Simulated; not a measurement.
# LaSi3Rh: elastic constants, part 3 of 4

Aim: for LaSi3Rh, relax the cell, tighten the relaxation for response calculations and get the elastic tensor.

DFT r2SCAN, scalar-relativistic, plane waves, PAW.

## 4. A stricter relaxation, with the smearing for a metal

The response runs start from a cell at rest, found with their own mesh and filling of the bands.

The input, input.yaml:

```yaml
crystal:
  lattice:
    - [-2.1358601012, 2.1358601012, 4.9349971023]
    - [2.1358601012, -2.1358601012, 4.9349971023]
    - [2.1358601012, 2.1358601012, -4.9349971023]
  atoms:
    - { symbol: La, position: [0.999583071, 0.999583071, 0.0] }
    - { symbol: Si, position: [0.4118433612, 0.4118433612, 0.0] }
    - { symbol: Si, position: [0.2619693235, 0.7619693235, 0.5] }
    - { symbol: Si, position: [0.7619693235, 0.2619693235, 0.5] }
    - { symbol: Rh, position: [0.6546339108, 0.6546339108, 0.0] }
basis:
  ecutwfc: 500
kpoints:
  mp_grid: { grid: [12, 12, 12] }
hamiltonian:
  xc: r2scan
scf:
  occupations: { method: fermi_dirac, width: 0.15 }
output:
  forces: true
  stress: true
  eigenvalues: true
relax:
  adjacent_minimum: "off"
  f_tol: 0.001
  max_steps: 60
  cell: { stress_tol: 0.01 }
```

The run is started by

```
$ dft run input.yaml --threads 4 --pin off --max-ram 10240MiB --backend cpu --events-out ev --progress --plain --runs-dir out
```

What it wrote:

```text
Warning: RAYON_NUM_THREADS=4 ignored (pool sized by the plan → 4); use --threads N
band count auto-derived: 26 (N_el = 40.0; filled up to band 20; 25 by the electrons, moments and atoms)
Engine: dft, x86_64-unknown-linux-gnu
Pseudopotentials: kind: paw
Pseudopotential: La, paw, valence charge 11, recommended cutoff 500 eV (meta_gga), La.paw
Pseudopotential: Si, paw, valence charge 4, recommended cutoff 500 eV (meta_gga), Si.paw
Pseudopotential: Rh, paw, valence charge 17, recommended cutoff 500 eV (meta_gga), Rh.paw
Functional definition: r2SCAN
  parameter k0 = 0.174
  parameter k1 = 0.065
  parameter a1 = 4.9479
  exchange = r2scan_x(k0 = k0, k1 = k1, a1 = a1)
  correlation = r2scan_c
Crystal: 5 atoms, lattice volume = 90.052 Å³
Basis set: ecut = 500 eV, 2289 PW (Γ), exchange–correlation on 180×180×180 points (64 copies of the dense FFT grid, shifted against one another)
Bands: 26, of which v1, the nominal top of the filled ones, is band 20 counted from 1 (19 counted from 0)
Symmetry: 8 space group operations
Space group: I4mm (ITA 107), of the structure as read, at distance tolerance 4.5e-5 Å
k-points: 163 of 1728 (time reversal used)
Non-local potential: La, projectors of the file, l = 0: 3, l = 1: 2, l = 2: 2, l = 3: 3
Non-local potential: Si, projectors of the file, l = 0: 2, l = 1: 2, l = 2: 2
Non-local potential: Rh, projectors of the file, l = 0: 3, l = 1: 2, l = 2: 2, l = 3: 1
PAW form: soft (Blöchl's): semilocal exchange-correlation on the pseudo side does not see the compensation charge
PAW frozen core: La, regenerated for the run's functional (the file was generated under x = pbe(κ = 0.804, μ = 0.2195149727645171), c = pbe(β = 0.06672455060314922))
PAW frozen core: Si, regenerated for the run's functional (the file was generated under x = pbe(κ = 0.804, μ = 0.2195149727645171), c = pbe(β = 0.06672455060314922))
PAW frozen core: Rh, regenerated for the run's functional (the file was generated under x = pbe(κ = 0.804, μ = 0.2195149727645171), c = pbe(β = 0.06672455060314922))
PAW one-centre angular grid: La, 974 points (default); XC on 160 Gauss nodes
PAW one-centre angular grid: Si, 302 points (default); XC on 160 Gauss nodes
PAW one-centre angular grid: Rh, 590 points (default); XC on 160 Gauss nodes
Initial density: superposition of atomic densities (neutral atoms: chi_scale 0, normalization atom), corrected by the library's trained network
Initial wavefunctions: pseudopotential atomic-orbital guess
Functional: x = r2scan, c = r2scan; τ floored in thin density (d = 2e-4 eV/Å³)
SCF iter   1: F=—  HF=-14601.451964 eV  |F-HF|=—  |Δ(HF+E_count)|=         —  Δρ=9.02e-3  dr2=1.43e-1  dr2_τ=4.05e-2  ethr=1.77e-3  ⟨swp⟩=5.1  Hψ=19299  notcnv=0
preconditioner: auto → Kerker (q_TF=auto, 2.383 Å⁻¹)  [metal: Δε(μ)=0.009 eV  Ē_g=9.246 eV  σ=0.150 eV  W_gap=0.02  n_scr=14 (ndim 8)  ℏωp=21.4 eV  f_vac=0.000  D(μ)=1.58/eV (n_scr^D=10)]
SCF iter   2: F=—  HF=-14601.532492 eV  |F-HF|=—  |Δ(HF+E_count)|=   8.05e-2  Δρ=5.66e-3  dr2=2.87e-2  dr2_τ=4.09e-3  ethr=3.57e-4  ⟨swp⟩=2.2  Hψ=8976  notcnv=0
SCF iter   3: F=—  HF=-14601.530786 eV  |F-HF|=—  |Δ(HF+E_count)|=   1.71e-3  Δρ=2.56e-3  dr2=1.10e-2  dr2_τ=1.91e-4  ethr=7.18e-5  ⟨swp⟩=3.0  Hψ=8254  notcnv=0
SCF iter   4: F=—  HF=-14601.530046 eV  |F-HF|=—  |Δ(HF+E_count)|=   7.40e-4  Δρ=6.80e-4  dr2=4.37e-4  dr2_τ=2.19e-5  ethr=2.76e-5  ⟨swp⟩=2.0  Hψ=7351  notcnv=0
SCF iter   5: F=—  HF=-14601.530152 eV  |F-HF|=—  |Δ(HF+E_count)|=   1.07e-4  Δρ=2.22e-4  dr2=9.69e-5  dr2_τ=2.47e-6  ethr=1.09e-6  ⟨swp⟩=2.1  Hψ=7599  notcnv=0
SCF iter   6: F=—  HF=-14601.530151 eV  |F-HF|=—  |Δ(HF+E_count)|=   1.87e-6  Δρ=5.85e-5  dr2=4.17e-6  dr2_τ=1.61e-7  ethr=2.42e-7  ⟨swp⟩=2.0  Hψ=6825  notcnv=0
SCF iter   7: F=—  HF=-14601.530152 eV  |F-HF|=—  |Δ(HF+E_count)|=   1.11e-6  Δρ=1.87e-5  dr2=6.16e-7  dr2_τ=1.58e-8  ethr=1.04e-8  ⟨swp⟩=2.0  Hψ=6582  notcnv=0
SCF iter   8: F=-14601.530152 eV  HF=-14601.530152 eV  |F-HF|=2.94e-8  |Δ(HF+E_count)|=   2.63e-8  Δρ=5.18e-6  dr2=6.05e-8  dr2_τ=6.05e-10  ethr=2.50e-10  ⟨swp⟩=7.3  Hψ=19315  notcnv=0
SCF 1 converged in 8 iterations: F = -14601.530152 eV  dr2 = 6.05e-8
relax step   1: F+E_penalty+E_count = -14601.53015172 eV  Δ(F+E_penalty+E_count) = +0.000e0 eV  max|allowed force component| = 2.413e-2 eV/Å  Δτ_max = 0.0000 Å  P = +0.032 GPa  Ω = 90.052 Å³  (8 SCF iters, dr2 threshold 1.00e-7 eV, accepted)
Crystal: 5 atoms, lattice volume = 90.090 Å³
Basis set: ecut = 500 eV, 2273 PW (Γ), exchange–correlation on 180×180×180 points (64 copies of the dense FFT grid, shifted against one another)
Initial density: handed on by an earlier stage of this run
Initial wavefunctions: those handed on with the density
iter 1 solved again at ethr=9.98e-7 eV; its pass at ethr=3.10e-3 eV (dr2=3.99e-4 eV) is discarded
SCF iter   1: F=—  HF=-14601.529947 eV  |F-HF|=—  |Δ(HF+E_count)|=         —  Δρ=3.83e-4  dr2=3.70e-4  dr2_τ=2.72e-4  ethr=9.98e-7  ⟨swp⟩=2.1  Hψ=25391  notcnv=0
preconditioner: auto → Kerker (q_TF=auto, 2.383 Å⁻¹)  [metal: Δε(μ)=0.004 eV  Ē_g=9.053 eV  σ=0.150 eV  W_gap=0.01  n_scr=14 (ndim 8)  ℏωp=21.4 eV  f_vac=0.000  D(μ)=1.62/eV (n_scr^D=10)]
SCF iter   2: F=—  HF=-14601.530298 eV  |F-HF|=—  |Δ(HF+E_count)|=   3.51e-4  Δρ=2.20e-4  dr2=1.12e-4  dr2_τ=3.44e-6  ethr=9.26e-7  ⟨swp⟩=2.0  Hψ=6842  notcnv=0
SCF iter   3: F=—  HF=-14601.530281 eV  |F-HF|=—  |Δ(HF+E_count)|=   1.66e-5  Δρ=1.48e-4  dr2=4.97e-5  dr2_τ=3.36e-6  ethr=2.79e-7  ⟨swp⟩=2.0  Hψ=5673  notcnv=0
SCF iter   4: F=—  HF=-14601.530276 eV  |F-HF|=—  |Δ(HF+E_count)|=   5.17e-6  Δρ=3.75e-5  dr2=1.85e-6  dr2_τ=5.57e-8  ethr=1.24e-7  ⟨swp⟩=2.2  Hψ=5932  notcnv=0
SCF iter   5: F=—  HF=-14601.530258 eV  |F-HF|=—  |Δ(HF+E_count)|=   1.79e-5  Δρ=1.79e-5  dr2=2.90e-7  dr2_τ=1.39e-8  ethr=4.61e-9  ⟨swp⟩=2.2  Hψ=6389  notcnv=0
SCF iter   6: F=-14601.530258 eV  HF=-14601.530258 eV  |F-HF|=4.45e-9  |Δ(HF+E_count)|=   1.61e-7  Δρ=4.28e-6  dr2=2.06e-8  dr2_τ=4.48e-10  ethr=9.10e-11  ⟨swp⟩=3.7  Hψ=19819  notcnv=0
SCF 2 converged in 6 iterations: F = -14601.530258 eV  dr2 = 2.06e-8
relax step   2: F+E_penalty+E_count = -14601.53025819 eV  Δ(F+E_penalty+E_count) = -1.065e-4 eV  max|allowed force component| = 1.257e-2 eV/Å  Δτ_max = 0.0047 Å  P = -0.020 GPa  Ω = 90.090 Å³  energy of the carried Pulay correction = -5.765e-6 eV  (6 SCF iters, dr2 threshold 3.64e-8 eV, accepted)
Crystal: 5 atoms, lattice volume = 90.071 Å³
iter 1 solved again at ethr=1.27e-7 eV; its pass at ethr=3.10e-3 eV (dr2=5.09e-5 eV) is discarded
SCF iter   1: F=—  HF=-14601.530261 eV  |F-HF|=—  |Δ(HF+E_count)|=         —  Δρ=1.31e-4  dr2=4.93e-5  dr2_τ=1.74e-5  ethr=1.27e-7  ⟨swp⟩=2.0  Hψ=22280  notcnv=0
preconditioner: auto → Kerker (q_TF=auto, 2.383 Å⁻¹)  [metal: Δε(μ)=0.004 eV  Ē_g=9.052 eV  σ=0.150 eV  W_gap=0.01  n_scr=14 (ndim 8)  ℏωp=21.4 eV  f_vac=0.000  D(μ)=1.62/eV (n_scr^D=10)]
SCF iter   2: F=—  HF=-14601.530296 eV  |F-HF|=—  |Δ(HF+E_count)|=   3.42e-5  Δρ=7.39e-5  dr2=1.24e-5  dr2_τ=7.19e-7  ethr=1.23e-7  ⟨swp⟩=2.0  Hψ=6582  notcnv=0
SCF iter   3: F=—  HF=-14601.530292 eV  |F-HF|=—  |Δ(HF+E_count)|=   3.20e-6  Δρ=4.01e-5  dr2=5.58e-6  dr2_τ=2.05e-7  ethr=3.09e-8  ⟨swp⟩=2.4  Hψ=5996  notcnv=0
SCF iter   4: F=—  HF=-14601.530277 eV  |F-HF|=—  |Δ(HF+E_count)|=   1.52e-5  Δρ=1.12e-5  dr2=1.60e-7  dr2_τ=4.65e-9  ethr=1.39e-8  ⟨swp⟩=2.0  Hψ=5862  notcnv=0
SCF iter   5: F=—  HF=-14601.530277 eV  |F-HF|=—  |Δ(HF+E_count)|=   4.57e-8  Δρ=4.49e-6  dr2=1.54e-8  dr2_τ=8.62e-10  ethr=3.99e-10  ⟨swp⟩=2.0  Hψ=6919  notcnv=0
SCF iter   6: F=-14601.530277 eV  HF=-14601.530277 eV  |F-HF|=1.89e-10  |Δ(HF+E_count)|=   1.22e-8  Δρ=1.02e-6  dr2=9.05e-10  dr2_τ=6.31e-11  ethr=2.47e-11  ⟨swp⟩=4.0  Hψ=14261  notcnv=0
SCF 3 converged in 6 iterations: F = -14601.530277 eV  dr2 = 9.05e-10
relax step   3: F+E_penalty+E_count = -14601.53027716 eV  Δ(F+E_penalty+E_count) = -1.897e-5 eV  max|allowed force component| = 4.929e-3 eV/Å  Δτ_max = 0.0016 Å  P = +0.003 GPa  Ω = 90.071 Å³  energy of the carried Pulay correction = -2.930e-6 eV  (6 SCF iters, dr2 threshold 9.88e-9 eV, accepted)
iter 1 solved again at ethr=6.97e-9 eV; its pass at ethr=3.10e-3 eV (dr2=2.79e-6 eV) is discarded
SCF iter   1: F=—  HF=-14601.530274 eV  |F-HF|=—  |Δ(HF+E_count)|=         —  Δρ=4.10e-5  dr2=2.77e-6  dr2_τ=9.36e-6  ethr=6.97e-9  ⟨swp⟩=2.3  Hψ=25401  notcnv=0
preconditioner: auto → Kerker (q_TF=auto, 2.383 Å⁻¹)  [metal: Δε(μ)=0.003 eV  Ē_g=9.052 eV  σ=0.150 eV  W_gap=0.00  n_scr=14 (ndim 8)  ℏωp=21.4 eV  f_vac=0.000  D(μ)=1.62/eV (n_scr^D=10)]
SCF iter   2: F=—  HF=-14601.530280 eV  |F-HF|=—  |Δ(HF+E_count)|=   6.22e-6  Δρ=2.12e-5  dr2=7.21e-7  dr2_τ=3.09e-8  ethr=6.94e-9  ⟨swp⟩=2.0  Hψ=7497  notcnv=0
SCF iter   3: F=—  HF=-14601.530280 eV  |F-HF|=—  |Δ(HF+E_count)|=   7.62e-8  Δρ=1.26e-5  dr2=3.30e-7  dr2_τ=2.19e-8  ethr=1.80e-9  ⟨swp⟩=2.2  Hψ=6115  notcnv=0
SCF iter   4: F=—  HF=-14601.530280 eV  |F-HF|=—  |Δ(HF+E_count)|=   4.01e-8  Δρ=3.70e-6  dr2=2.58e-8  dr2_τ=6.78e-10  ethr=8.26e-10  ⟨swp⟩=2.2  Hψ=5745  notcnv=0
SCF iter   5: F=—  HF=-14601.530280 eV  |F-HF|=—  |Δ(HF+E_count)|=  2.80e-10  Δρ=2.05e-6  dr2=3.81e-9  dr2_τ=2.58e-10  ethr=6.44e-11  ⟨swp⟩=2.0  Hψ=6193  notcnv=0
SCF iter   6: F=-14601.530280 eV  HF=-14601.530280 eV  |F-HF|=2.00e-11  |Δ(HF+E_count)|=   1.83e-9  Δρ=7.89e-7  dr2=5.93e-10  dr2_τ=8.66e-12  ethr=4.84e-12  ⟨swp⟩=4.0  Hψ=14208  notcnv=0
SCF 4 converged in 6 iterations: F = -14601.530280 eV  dr2 = 5.93e-10
relax step   4: F+E_penalty+E_count = -14601.53027994 eV  Δ(F+E_penalty+E_count) = -2.779e-6 eV  max|allowed force component| = 8.155e-4 eV/Å  Δτ_max = 0.0004 Å  P = +0.001 GPa  Ω = 90.071 Å³  energy of the carried Pulay correction = -2.807e-6 eV  (6 SCF iters, dr2 threshold 1.93e-9 eV, accepted)
Initial wavefunctions: pseudopotential atomic-orbital guess (no wavefunctions were taken with the density)
iter 1 solved again at ethr=3.89e-7 eV; its pass at ethr=3.10e-3 eV (dr2=1.55e-4 eV) is discarded
SCF iter   1: F=—  HF=-14601.530225 eV  |F-HF|=—  |Δ(HF+E_count)|=         —  Δρ=8.71e-5  dr2=1.19e-7  dr2_τ=1.59e-9  ethr=3.89e-7  ⟨swp⟩=3.4  Hψ=30769  notcnv=0
eigensolver tolerance schedule: the retry pair's looser diagonalisation over-reported the residual by 1303.53 of it (diagonalisation noise at 0.20 of the residual, at the tolerance the schedule requests for it); recorded, not acted on — ethr = c·dr2/N_el stays at c = 1.0e-1
preconditioner: auto → Kerker (q_TF=auto, 2.383 Å⁻¹)  [metal: Δε(μ)=0.003 eV  Ē_g=9.052 eV  σ=0.150 eV  W_gap=0.01  n_scr=14 (ndim 8)  ℏωp=21.4 eV  f_vac=0.000  D(μ)=1.62/eV (n_scr^D=10)]
SCF iter   2: F=—  HF=-14601.530265 eV  |F-HF|=—  |Δ(HF+E_count)|=   4.00e-5  Δρ=4.40e-5  dr2=3.04e-8  dr2_τ=3.24e-7  ethr=2.98e-10  ⟨swp⟩=2.2  Hψ=7668  notcnv=0
SCF iter   3: F=—  HF=-14601.530283 eV  |F-HF|=—  |Δ(HF+E_count)|=   1.87e-5  Δρ=4.78e-7  dr2=1.87e-10  dr2_τ=4.66e-11  ethr=7.61e-11  ⟨swp⟩=2.0  Hψ=6968  notcnv=0
SCF iter   4: F=—  HF=-14601.530283 eV  |F-HF|=—  |Δ(HF+E_count)|=  7.55e-10  Δρ=2.86e-7  dr2=8.21e-11  dr2_τ=6.46e-12  ethr=1.00e-12  ⟨swp⟩=2.0  Hψ=6728  notcnv=0
SCF iter   5: F=—  HF=-14601.530283 eV  |F-HF|=—  |Δ(HF+E_count)|=  1.07e-10  Δρ=1.99e-7  dr2=5.94e-11  dr2_τ=3.71e-12  ethr=1.00e-12  ⟨swp⟩=2.5  Hψ=6037  notcnv=0
SCF iter   6: F=-14601.530283 eV  HF=-14601.530283 eV  |F-HF|=1.82e-12  |Δ(HF+E_count)|=  3.64e-12  Δρ=4.60e-8  dr2=1.34e-12  dr2_τ=1.26e-13  ethr=1.00e-12  ⟨swp⟩=5.3  Hψ=19654  notcnv=0
SCF 5 converged in 6 iterations: F = -14601.530283 eV  dr2 = 1.34e-12
relax step   5: F+E_penalty+E_count = -14601.53028321 eV  Δ(F+E_penalty+E_count) = -3.266e-6 eV  max|allowed force component| = 8.221e-4 eV/Å  Δτ_max = 0.0000 Å  P = +0.001 GPa  Ω = 90.071 Å³  stress off target by 2.45e-3 GPa  SCF on the basis re-selected at this cell (its energy is not comparable with the rows above)  (6 SCF iters)
basis re-selected at this cell: Δ(F+E_penalty+E_count) = -3.266e-6 eV, ΔP = -0.000 GPa vs the last step (what re-selecting the basis moved, of the pressure what is left beyond the Pulay correction that the steps carried, after the strain that the cell walked since its last selection, with what the two solves' SCF thresholds leave and, on support functions, any second-order correction that the steps lacked; it is no measure of the basis error at this ecutwfc). This SCF's stress stands 2.45e-3 GPa from its target on what of the cell is left free (relax.cell.stress_tol is 1.00e-2 GPa) and its largest allowed force component is 8.22e-4 eV/Å (relax.f_tol is 1.00e-3 eV/Å): within both
SCF converged after 6 iterations
Free energy (F): -14601.530283 eV
Harris-Foulkes:  -14601.530283 eV  (|F-HF|=1.82e-12)
Internal energy: -14601.411646 eV  (E = F + TS)
E sigma→0 (E₀):  -14601.470964 eV
Entropy (-TS):   -0.118638 eV (-23.728 meV/atom)
Fermi energy:    12.987844 eV
--- Per-component energies (eV) ---
  E_band       = -208.183966
  E_kinetic    = 893.035684
  E_local      = -3070.080264  (includes V_loc(G=0)·N_el)
  E_nonlocal   = 521.138586
  E_hartree    = 1193.702365
  E_xc         = -507.802511
  E_vxc        = -631.205771  (∫ρ·V_xc dr)
  E_paw        = -10599.895935  (= ΣΔE_a)
  E_vpaw       = -344.740516  (= ΣTr[D̂ρ^β])
  E_aug_tail   = 0.000694  (compensation charges beyond the density's cutoff)
  E_vtau       = 36.262863  (kinetic-family band-sum trace: ∫τ·v_τ [+ j·A + Jᵃ·Aᵃ] dr)
  E_ewald      = -3030.979517
  E_core_change = -0.530746  (= ΣΔE_core)
  E_smearing   = -0.118638  (= −TS)
  E_closure    = 0.000000  (closes the sum)
  Σ components = -14601.530283   (vs F -14601.530283, Δ=0.00e0)
--- Forces (eV/Å), atoms counted from 1 ---
  atom   1  La    -0.00000000     0.00000000    -0.00008448
  atom   2  Si     0.00000000    -0.00000000    -0.00061600
  atom   3  Si     0.00000000     0.00000000    -0.00006075
  atom   4  Si     0.00000000     0.00000000    -0.00006075
  atom   5  Rh    -0.00000000     0.00000000     0.00082211
  max |Σ_I F_I| component: 1.25e-7 eV/Å
--- Stress (GPa, compression-positive) ---
        0.002446       0.000000       0.000000
        0.000000       0.002446      -0.000000
        0.000000      -0.000000      -0.002366
  P = ⅓ Tr σ = 0.0008 GPa (0.008 kbar)
--- Band table (eV; the first three rows and the last of 163) ---
  k-point 0: bands = ["-68.0088", "-35.1428", "-35.1428", "-35.1222", "-20.5500", "-4.1012", "-3.8359", "-3.8359", "0.7892", "6.2045", "6.3629", "7.7050", "7.7050", "9.2225", "9.6098", "9.8318", "10.3215", "11.1694", "11.1694", "13.2189", "13.2189", "14.3016", "14.5859", "15.4036", "15.5649", "15.5649"]
  k-point 1: bands = ["-68.0088", "-35.1430", "-35.1430", "-35.1222", "-20.5474", "-4.0954", "-3.8708", "-3.8559", "0.9306", "6.0473", "6.1957", "7.5697", "7.8640", "9.3988", "9.7676", "9.8837", "10.2071", "11.2695", "11.3638", "12.4561", "12.9831", "14.4225", "14.8456", "15.5078", "15.5408", "15.5514"]
  k-point 2: bands = ["-68.0088", "-35.1435", "-35.1434", "-35.1220", "-20.5407", "-4.0827", "-3.9505", "-3.9098", "1.3212", "5.4622", "6.0922", "7.4747", "8.1525", "9.4251", "9.6496", "10.0725", "10.3278", "11.1355", "11.5595", "11.9380", "12.7768", "14.6125", "15.2546", "15.4801", "15.4807", "15.5746"]
  k-point 162: bands = ["-68.0088", "-35.1428", "-35.1428", "-35.1223", "-20.5472", "-4.2920", "-3.8432", "-3.8432", "1.7203", "4.8931", "6.0469", "8.1496", "8.1496", "8.3738", "9.9001", "10.3726", "10.3726", "10.6301", "12.8182", "13.8670", "13.8670", "14.6386", "14.8397", "15.2241", "15.4060", "15.5704"]
--- Relaxed structure (4 steps of the walk, 4 accepted, 1 SCFs on fresh bases) ---
  F+E_penalty+E_count = -14601.53028321 eV   max|allowed force component| = 8.221e-4 eV/Å   (the final SCF, on the basis selected at the relaxed cell)
  cell:  # Å, volume = 90.0706 Å³
    - [-2.1372644439603428, 2.1372644439603428, 4.929541863224838]
    - [2.1372644439603428, -2.1372644439603428, 4.929541863224838]
    - [2.1372644439603428, 2.1372644439603428, -4.929541863224838]
  atoms:
    - { symbol: La, position: [0.9999297193956952, 0.9999297193956952, -9.991527663824231e-34] }
    - { symbol: Si, position: [0.4114994390965346, 0.4114994390965346, -1.2326151902605036e-33] }
    - { symbol: Si, position: [0.26193515664989925, 0.7619351566498992, 0.49999999999999994] }
    - { symbol: Si, position: [0.7619351566498992, 0.26193515664989925, 0.49999999999999994] }
    - { symbol: Rh, position: [0.6546995182079717, 0.6546995182079717, -2.9322087780616273e-34] }
```

It took 63 s on 4 threads of Intel Xeon Platinum 8488C (Sapphire Rapids), shared host; peak memory 1.1 GiB.

The steps of the relaxation:

| step | E - E(step 1) (eV/cell) | largest force component (eV/Å) | pressure (GPa) | volume (Å³) |
| --- | --- | --- | --- | --- |
| 1 | 0.0000 | 0.0241 | 0.03 | 90.05 |
| 2 | -0.0001 | 0.0126 | -0.02 | 90.09 |
| 3 | -0.0001 | 0.0049 | 0.00 | 90.07 |
| 4 | -0.0001 | 0.0008 | 0.00 | 90.07 |
| 5 | -0.0001 | 0.0008 | 0.00 | 90.07 |

Step 1 is the start. Step 5 repeats the geometry before it on a plane-wave basis chosen anew for that cell, so its energy need not be comparable with the rows above.

Lengths and angles in the start's conventional setting:

|  | before | after | change |
| --- | --- | --- | --- |
| a (Å) | 4.272 | 4.275 | +0.1 % |
| b (Å) | 4.272 | 4.275 | +0.1 % |
| c (Å) | 9.870 | 9.859 | -0.1 % |
| volume (Å³/atom) | 18.01 | 18.01 | 0.0 % |
| shortest distance (Å) | 2.384 | 2.384 | 0.0 % |
| space group (0.01 Å) | I4mm | I4mm | same |

Forces and stress were held to the start's 8 operations: a distortion of lower symmetry was not tested.

(Part 3 of 4 ends here.)
